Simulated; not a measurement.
# C₂H₆F₃NSi: single points with varied inputs, part 2 of 2

Gaussian basis; the settings change from run to run. The steps go on from the part before.

### 9 SVWN5/pcseg-2

This run has atoms shaken by 0.03 Å.

in.yaml reads:

```yaml
crystal:
  periodic: [false, false, false]
  atoms:
    - {symbol: C, position_ang: [-0.829004, -0.375576, 1.180526]}
    - {symbol: N, position_ang: [0.046813, -0.164380, -0.019155]}
    - {symbol: C, position_ang: [1.332940, -0.622466, 0.082092]}
    - {symbol: Si, position_ang: [-0.433549, 0.939583, -1.225689]}
    - {symbol: F, position_ang: [0.335940, 0.574892, -2.496556]}
    - {symbol: F, position_ang: [-0.138683, 2.471638, -0.905585]}
    - {symbol: F, position_ang: [-1.971058, 0.911246, -1.482850]}
    - {symbol: H, position_ang: [-1.974898, -0.007202, 0.978343]}
    - {symbol: H, position_ang: [-0.952680, -1.451127, 1.330096]}
    - {symbol: H, position_ang: [-0.476241, 0.168300, 2.008090]}
    - {symbol: H, position_ang: [1.256392, -1.761072, 0.293288]}
    - {symbol: H, position_ang: [1.884380, -0.197320, 1.035176]}
    - {symbol: H, position_ang: [1.879939, -0.487953, -0.762033]}
basis:
  gaussian: {orbitals: pcseg-2}
hamiltonian: {xc: {name: SVWN5}}
output: {forces: true}
```

Run with:

```
> dft run in.yaml --threads 4 --pin off --events-out ev --progress --plain --max-ram 11315MiB
```

Output, shortened:

```text
Functional definition: SVWN5
  name "SVWN5"
  cite "Dirac, Proc. Camb. Phil. Soc. 26, 376 (1930) doi:10.1017/S0305004100016108"
  cite "Slater, Phys. Rev. 81, 385 (1951) doi:10.1103/PhysRev.81.385"
  cite "Vosko, Wilk & Nusair, Can. J. Phys. 58, 1200 (1980) doi:10.1139/p80-159"
[...]
1507 factors; their error is unknown
[...]
mean field -19586.24429511 eV, -719.7812018122 hartree, gradient 2.5e-5 eV, S^2 0.000000; 0 other end points of the search recorded, 0 dependent functions left out
[...]
reference -19586.24434289 eV, -719.7812035678 hartree; 33, 33 occupied and 265, 265 virtual orbitals, 1507 factors
Total energy: -19586.24434289 eV, -719.7812035678 hartree
Atom 0 at    -0.829004    -0.375576     1.180526 Å, force    -2.326685     0.315089    -3.480614 eV/Å
Atom 1 at     0.046813    -0.164380    -0.019155 Å, force    -3.805646     1.888609     0.135032 eV/Å
[...]
Atom 3 at    -0.433549     0.939583    -1.225689 Å, force    -0.039249     0.251162     2.369021 eV/Å
Atom 4 at     0.335940     0.574892    -2.496556 Å, force     0.896650    -0.258142    -1.572177 eV/Å
Atom 5 at    -0.138683     2.471638    -0.905585 Å, force     0.026445    -0.411863    -0.148196 eV/Å
Atom 6 at    -1.971058     0.911246    -1.482850 Å, force    -0.521877    -0.185856    -0.042169 eV/Å
Atom 7 at    -1.974898    -0.007202     0.978343 Å, force     2.582558    -0.571838     0.179112 eV/Å
Atom 8 at    -0.952680    -1.451127     1.330096 Å, force     0.292289    -0.303489     0.400160 eV/Å
Atom 9 at    -0.476241     0.168300     2.008090 Å, force     0.722039     0.634089     1.581806 eV/Å
Atom 10 at     1.256392    -1.761072     0.293288 Å, force     0.533352     1.081496    -0.280726 eV/Å
Atom 11 at     1.884380    -0.197320     1.035176 Å, force    -0.519575    -0.459467    -1.473091 eV/Å
Atom 12 at     1.879939    -0.487953    -0.762033 Å, force     1.932377     0.548246    -2.771239 eV/Å
Dipole moment:     0.088227    -0.330537     0.386157 e Å
```

It took 2.7 s on 4 threads of Arm Neoverse V1, shared host.

Largest force 5.699 eV/Å, dipole 2.48 D.

### 10 wPBEh/cc-pVTZ

Set apart from the defaults: charge +1, multiplicity 2, the search for lower states set to full.

in.yaml reads:

```yaml
crystal:
  periodic: [false, false, false]
  atoms:
    - {symbol: C, position_ang: [-0.859056, -0.369624, 1.153662]}
    - {symbol: N, position_ang: [-0.009345, -0.119130, 0.009396]}
    - {symbol: C, position_ang: [1.331220, -0.648757, 0.137711]}
    - {symbol: Si, position_ang: [-0.443819, 0.933418, -1.216013]}
    - {symbol: F, position_ang: [0.326830, 0.569546, -2.542492]}
    - {symbol: F, position_ang: [-0.129736, 2.460807, -0.954970]}
    - {symbol: F, position_ang: [-1.999132, 0.863959, -1.465113]}
    - {symbol: H, position_ang: [-1.863705, 0.018929, 0.982014]}
    - {symbol: H, position_ang: [-0.943909, -1.447150, 1.335448]}
    - {symbol: H, position_ang: [-0.460884, 0.097132, 2.063253]}
    - {symbol: H, position_ang: [1.298084, -1.732885, 0.295448]}
    - {symbol: H, position_ang: [1.864534, -0.199288, 0.984655]}
    - {symbol: H, position_ang: [1.909419, -0.461858, -0.768100]}
basis:
  gaussian: {orbitals: cc-pVTZ}
total_charge: 1
magnetization: {spin_polarized: true, initial_magnetization: 1}
hamiltonian: {xc: {name: wPBEh}}
scf: {lower_state_search: full}
```

Launched as before.

Output, shortened:

```text
Functional definition: wPBEh
  name "wPBEh"
  cite "Heyd, Scuseria & Ernzerhof, J. Chem. Phys. 118, 8207 (2003) doi:10.1063/1.1564060"
  cite "Krukau, Vydrov, Izmaylov & Scuseria, J. Chem. Phys. 125, 224106 (2006) doi:10.1063/1.2404663"
  cite "Heyd & Scuseria, J. Chem. Phys. 120, 7274 (2004) doi:10.1063/1.1668634"
  cite "Ernzerhof & Perdew, J. Chem. Phys. 109, 3313 (1998) doi:10.1063/1.476928"
  cite "Perdew, Burke & Ernzerhof, Phys. Rev. Lett. 77, 3865 (1996) doi:10.1103/PhysRevLett.77.3865"
  parent pbe
[...]
1606 factors; their error is unknown
121 factors; integrals over basis functions are off by at most 3.2e-7 eV
[...]
mean field -19677.83067343 eV, -723.1469391359 hartree, gradient 2.9e-5 eV, S^2 0.754807; 3 other end points of the search recorded, 0 dependent functions left out
reference -19677.83071360 eV, -723.1469406120 hartree; 33, 32 occupied and 265, 266 virtual orbitals, 1606 factors
Total energy: -19677.83071360 eV, -723.1469406120 hartree
```

Wall time 30 s (4 threads of Arm Neoverse V1, shared host); peak memory 1.4 GiB.

⟨S²⟩ 0.755.

### 11 The runs in one table

```csv
level,charge,multiplicity,geometry,functions,energy (eV),time
wB97X/6-31G*,0,1,shaken,121,-19662.667,3.4 s
PBE/x2c-TZVPPall,0,1,relaxed,312,-19710.884,4.7 s
revPBE/def2-mTZVP,0,3,shaken,154,-19689.073,6 s
B3LYP/STO-3G,0,3,relaxed,45,-19427.526,2 s
CAM-B3LYP/def2-TZVP,0,1,relaxed,259,-19698.865,7 s
r2SCAN50/6-31G,1,2,relaxed,79,-19671.030,5 s
B97/STO-3G,0,1,relaxed,45,-19433.391,1.6 s
SVWN5/pcseg-2,0,1,shaken,298,-19586.244,2.7 s
wPBEh/cc-pVTZ,1,2,relaxed,298,-19677.831,30 s
```

### 12 What came out

This closing draws on all 2 parts.

| quantity | value |
| --- | --- |
| runs | 9 |
| quickest | B97/STO-3G, 1.6 s |
| slowest | wPBEh/cc-pVTZ, 30 s |
| spread of total energies, same state and geometry | 277.5 eV |
| dipole, same state and geometry | 1.10 to 2.90 D |

wPBEh/cc-pVTZ took 19 times as long as B97/STO-3G. The jobs differ in tasks and options as well as level. Total energies at one charge and spin differ by 277 eV between levels, so only differences within one level mean anything. Some of these runs are scalar-relativistic and others not, which shifts the totals of all-electron atoms past neon by several eV an atom and more; core potentials, where a basis has them, take the core out of the total altogether. At the PBE0-D4/def2-TZVP geometry and in the same state, the sound runs without point charges leave forces up to 2.18 eV/Å (B97/STO-3G), against 157.9 eV/Å where the atoms were moved. At that geometry and state the dipole changes by 164 % between the lowest and highest value.
